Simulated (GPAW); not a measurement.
IrPt3:

```
Pt Ir
1.0
     3.95125    0.00000    0.00000
     0.00000    3.95125    0.00000
     0.00000    0.00000    3.95125
Pt Ir
3 1
Direct
  0.50000 0.50000 0.00000
  0.50000 0.00000 0.50000
  0.00000 0.50000 0.50000
  0.00000 0.00000 0.00000
```

The cell comes from a database or a generator and needn't be the stable form of this composition.

| Property | Result |
| --- | --- |
| Program | GPAW 26.7.0 |
| Task | relaxation of cell and atoms |
| Functional | PBEsol |
| Dispersion | D3(BJ) |
| Potentials or basis | PAW data sets generated in the run's folder for this functional |
| Cutoff | 600 eV |
| Basis | pw |
| k mesh | 6 × 6 × 6 |
| Occupations | fermi-dirac, width 0.05 eV |
| Spin | no spin polarisation |

At the start: pressure -19.4 GPa; volume 15.42 Å³/atom.

Q: How do energy, volume and symmetry change on relaxing?

A: Over 4 steps the energy falls by 67.5 meV/atom and the volume is 14.39 Å³/atom (-6.7 %); space group Pm-3m (No. 221, to 0.05 Å).

Step by step:
```csv
step,energy change (eV),largest force (eV/Å),pressure (GPa),volume (Å³)
1,0.0000,0.0000,-19.37,61.69
2,-0.1297,0.0000,-14.55,60.47
3,-0.2674,0.0000,2.12,57.19
4,-0.2698,0.0000,-0.17,57.57
```

Final structure:
```
CELL_PARAMETERS angstrom
3.86137 0.00000 0.00000
0.00000 3.86137 0.00000
0.00000 0.00000 3.86137
ATOMIC_POSITIONS crystal
Pt 0.50000 0.50000 0.00000
Pt 0.50000 0.00000 0.50000
Pt 0.00000 0.50000 0.50000
Ir 0.00000 0.00000 0.00000
```

Caveat: the real-space grid changes only in steps as the cell moves; pairwise dispersion overbinds metals, which lowers pressure and volume.

Timing: the PBEsol+D3(BJ) cell relaxation behind this (4 atoms in its input) took 78 s of wall time on one thread of AMD EPYC 9R45 (Zen 5). The host was shared with other jobs.
